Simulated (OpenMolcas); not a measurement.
# Tc⁴⁺ among point charges: CASSCF and CASPT2 levels and susceptibility, part 2 of 2

How does a field of 4 point charges split the states of Tc⁴⁺, and what χT follows?

OpenMolcas 26.06; ANO-RCC-VDZP, DKH2, active space 3 electrons in 5 orbitals (4d), orbitals: per spin and parity. Surroundings: 4 point charges of -0.5 e arranged as a square (D4h), 2.17 Å from the ion. Earlier steps stand in the parts before.

## 6. CASPT2: IPEA 0.25, imaginary shift 0.1 (closed shells correlated: 4s 4p)

File a.inp:

```
>>> COPY JOB001 $Project.JobIph
&CASPT2
Multistate=10 1 2 3 4 5 6 7 8 9 10
NoMult
Frozen=8 6
IPEA=0.25
Imaginary=0.1
MaxIter=60
WThr=0.0 0.3 0.05
PrWF=0.5
NoMix
>>> COPY JOB002 $Project.JobIph
&CASPT2
Multistate=40 1 2 3 4 5 6 7 8 9 10 11 12 13 14 15 16 17 18 19 20 21 22
23 24 25 26 27 28 29 30 31 32 33 34 35 36 37 38 39 40
NoMult
Frozen=8 6
IPEA=0.25
Imaginary=0.1
MaxIter=60
WThr=0.0 0.3 0.05
PrWF=0.5
NoMix
```

The program printed:

```text
Orbital specifications:
      -----------------------

      Symmetry species                           1   2
                                                ag  au
      Frozen orbitals                            8   6
      Inactive orbitals                          1   3
      Active orbitals                            5   0
      Secondary orbitals                         7  13
      Deleted orbitals                           0   0
      Number of basis functions                 21  22
Type of calculation                        SS-CASPT2
      Fock operator                              state-specific
      IPEA shift                                 0.25
      Real shift                                 0.00
      Imaginary shift                            0.10
      The input orbitals will be transformed to quasi-canonical
Reference energy:       -4281.1152424448
      E2 (Non-variational):      -0.1858742346
      Shift correction:          -0.0000893881
      E2 (Variational):          -0.1859636227
      Total energy:           -4281.3012060675
      Residual norm:              0.0000007787
      Reference weight:           0.96186
      Contributions to the CASPT2 correlation energy
      Active & Virtual Only:         -0.0124888807
      One Inactive Excited:          -0.0855493142
      Two Inactive Excited:          -0.0878360396
Reference energy:       -4281.1151481647
      E2 (Non-variational):      -0.1879502994
      Shift correction:          -0.0000937194
      E2 (Variational):          -0.1880440189
      Total energy:           -4281.3031921836
      Residual norm:              0.0000000285
      Reference weight:           0.96088
      Contributions to the CASPT2 correlation energy
      Active & Virtual Only:         -0.0131633888
      One Inactive Excited:          -0.0864512648
      Two Inactive Excited:          -0.0883356458
::    CASPT2 Root  1     Total energy:  -4281.30120607
::    CASPT2 Root  2     Total energy:  -4281.30319218
::    CASPT2 Root  3     Total energy:  -4281.30319219
::    CASPT2 Root  4     Total energy:  -4281.29400960
::    CASPT2 Root  5     Total energy:  -4281.29696740
::    CASPT2 Root  6     Total energy:  -4281.29371543
::    CASPT2 Root  7     Total energy:  -4281.29371543
::    CASPT2 Root  8     Total energy:  -4281.25514445
::    CASPT2 Root  9     Total energy:  -4281.23730474
::    CASPT2 Root 10     Total energy:  -4281.23730474
Orbital specifications:
      -----------------------

      Symmetry species                           1   2
                                                ag  au
      Frozen orbitals                            8   6
      Inactive orbitals                          1   3
      Active orbitals                            5   0
      Secondary orbitals                         7  13
      Deleted orbitals                           0   0
      Number of basis functions                 21  22
Type of calculation                        SS-CASPT2
      Fock operator                              state-specific
      IPEA shift                                 0.25
      Real shift                                 0.00
      Imaginary shift                            0.10
      The input orbitals will be transformed to quasi-canonical
Reference energy:       -4281.0476289520
      E2 (Non-variational):      -0.1946061028
      Shift correction:          -0.0001142820
      E2 (Variational):          -0.1947203848
      Total energy:           -4281.2423493368
      Residual norm:              0.0000008619
      Reference weight:           0.95832
      Contributions to the CASPT2 correlation energy
      Active & Virtual Only:         -0.0153402793
      One Inactive Excited:          -0.0896733567
      Two Inactive Excited:          -0.0895924668
Reference energy:       -4281.0470222470
      E2 (Non-variational):      -0.1946351863
      Shift correction:          -0.0001117735
      E2 (Variational):          -0.1947469598
      Total energy:           -4281.2417692068
      Residual norm:              0.0000009063
      Reference weight:           0.95835
      Contributions to the CASPT2 correlation energy
      Active & Virtual Only:         -0.0153713616
      One Inactive Excited:          -0.0894878518
      Two Inactive Excited:          -0.0897759729
::    CASPT2 Root  1     Total energy:  -4281.24234934
::    CASPT2 Root  2     Total energy:  -4281.24176921
::    CASPT2 Root  3     Total energy:  -4281.24176921
::    CASPT2 Root  4     Total energy:  -4281.24007894
::    CASPT2 Root  5     Total energy:  -4281.23921486
::    CASPT2 Root  6     Total energy:  -4281.23799631
::    CASPT2 Root  7     Total energy:  -4281.23799630
::    CASPT2 Root  8     Total energy:  -4281.23586326
::    CASPT2 Root  9     Total energy:  -4281.23605319
::    CASPT2 Root 10     Total energy:  -4281.22675697
::    CASPT2 Root 11     Total energy:  -4281.22601321
::    CASPT2 Root 12     Total energy:  -4281.22601321
::    CASPT2 Root 13     Total energy:  -4281.22419039
::    CASPT2 Root 14     Total energy:  -4281.22188463
::    CASPT2 Root 15     Total energy:  -4281.22735224
::    CASPT2 Root 16     Total energy:  -4281.22735224
::    CASPT2 Root 17     Total energy:  -4281.21504339
::    CASPT2 Root 18     Total energy:  -4281.21504339
::    CASPT2 Root 19     Total energy:  -4281.21979001
::    CASPT2 Root 20     Total energy:  -4281.22070382
::    CASPT2 Root 21     Total energy:  -4281.22038903
::    CASPT2 Root 22     Total energy:  -4281.21042851
::    CASPT2 Root 23     Total energy:  -4281.20630685
::    CASPT2 Root 24     Total energy:  -4281.20826988
::    CASPT2 Root 25     Total energy:  -4281.20826988
::    CASPT2 Root 26     Total energy:  -4281.20361404
::    CASPT2 Root 27     Total energy:  -4281.20058549
::    CASPT2 Root 28     Total energy:  -4281.20058549
::    CASPT2 Root 29     Total energy:  -4281.16508627
::    CASPT2 Root 30     Total energy:  -4281.16529251
```

This run took 2.6 s in all on 1 thread of Arm Neoverse V2, shared host.

SS-CASPT2: lowest energy less the reference's lowest, -0.1879 hartree; reference weights 0.953 to 0.962.

States without spin-orbit coupling:

```csv
state,degeneracy,E (cm-1),free-ion L (%)
4E,2,0,F (99)
4B1,1,436,F (100)
4A2,1,1366,F (93)
4B2,1,2015,F (100)
4E,2,2080,F (99)
4A2,1,10545,P (93)
2A1,1,13353,G (96)
2E,2,13481,G (95)
2B1,1,13852,G (99)
2B2,1,14041,G (92)
2E,2,14309,G (93)
4E,2,14461,P (98)
2A1,1,14735,G (94)
2A2,1,14777,G (88)
2E,2,16645,P (72)
2A2,1,16776,H (93)
2E,2,16939,H (87)
2B2,1,17339,H (82)
2B1,1,17845,H (91)
2B2,1,18104,D (86)
2B1,1,18173,D (91)
2A2,1,18305,P (93)
2E,2,19346,H (88)
2A1,1,20359,H (76)
```

With spin-orbit coupling:

```csv
E (cm-1),Degeneracy,Label,2S+1,g
0,2,E3/2,4,0.13 1.15 1.15
930,2,E1/2,4,0.81 0.81 1.33
1040,2,E3/2,4,2.42 2.83 2.83
1960,2,E1/2,4,1.74 3.10 3.10
2230,2,E3/2,4,1.64 1.81 1.81
2580,2,E1/2,4,0.93 0.93 6.28
2890,2,E3/2,4,0.36 4.26 4.26
3240,2,E1/2,4,2.15 2.15 3.50
3510,2,E3/2,4,1.59 3.85 3.85
4170,2,E1/2,4,1.09 1.09 4.28
4680,2,E1/2,4,1.25 1.25 2.37
4850,2,E3/2,4,1.81 5.57 5.57
5250,2,E1/2,4,1.54 4.91 4.91
5410,2,E3/2,4,1.31 6.12 6.12
12030,2,E3/2,4,0.00 0.00 5.75
12230,2,E1/2,4,1.91 3.43 3.43
14660,2,E1/2,2,0.84 3.37 3.37
14970,2,E3/2,2,0.05 0.05 2.29
15210,2,E1/2,4,2.49 2.54 2.54
15340,2,E1/2,2,1.11 4.63 4.63
15380,2,E3/2,2,0.75 1.08 1.08
15640,2,E3/2,2,0.41 2.48 2.48
15930,2,E1/2,2,0.29 0.29 5.39
16030,2,E3/2,2,0.19 0.26 0.26
```

Powder χT (cm³ K/mol): 0.08 at 2 K, 0.09 at 5 K, 0.09 at 10 K, 0.09 at 20 K, 0.11 at 50 K, 0.13 at 100 K, 0.15 at 150 K, 0.18 at 200 K, 0.21 at 250 K, 0.23 at 300 K.

## 7. The methods side by side

A. CASSCF
B. SS-CASPT2, IPEA 0.25, imaginary shift 0.1 (closed shells correlated: 4s 4p)

```csv
method,ground state,first state of that spin (cm-1),first gap with spin-orbit (cm-1),χT at 300 K
A,4B1,4E 20.69,759.8,0.24
B,4E,4B1 435.9,926.3,0.23
```

## 8. Results

This closing draws on all 2 parts.

```
                                            quantity                                                                        value
                                              method  SS-CASPT2, IPEA 0.25, imaginary shift 0.1 (closed shells correlated: 4s 4p)
                              spin-free ground state                                               4E, 2-fold in its orbital part
first state of the same spin within the active space                                                              4B1 at 436 cm⁻¹
                                        lowest level                                            2-fold E3/2, g = 0.13, 1.15, 1.15
                                          next level                                                                   926.3 cm⁻¹
                                         χT at 300 K                                                               0.23 cm³ K/mol
                           effective moment at 300 K                                                                      1.37 μB
```

Cost by method:

```csv
method,time of its own steps,time with the reference
A. CASSCF,8.8 s,8.8 s
"B. SS-CASPT2, IPEA 0.25, imaginary shift 0.1, +4s 4p",2.6 s,11 s
```

Times are of one thread on a shared host.

The spin-free ground state (4E) comes to 99 % from free-ion F terms and keeps the highest spin of the shell. χT at 300 K is 0.23, against 1.88 cm³ K/mol for the spin alone, so spin-orbit coupling lowers it. The field of point charges can differ much from that of real complexes. Point charges carry no covalency, so the field is a model and not that of real ligands.
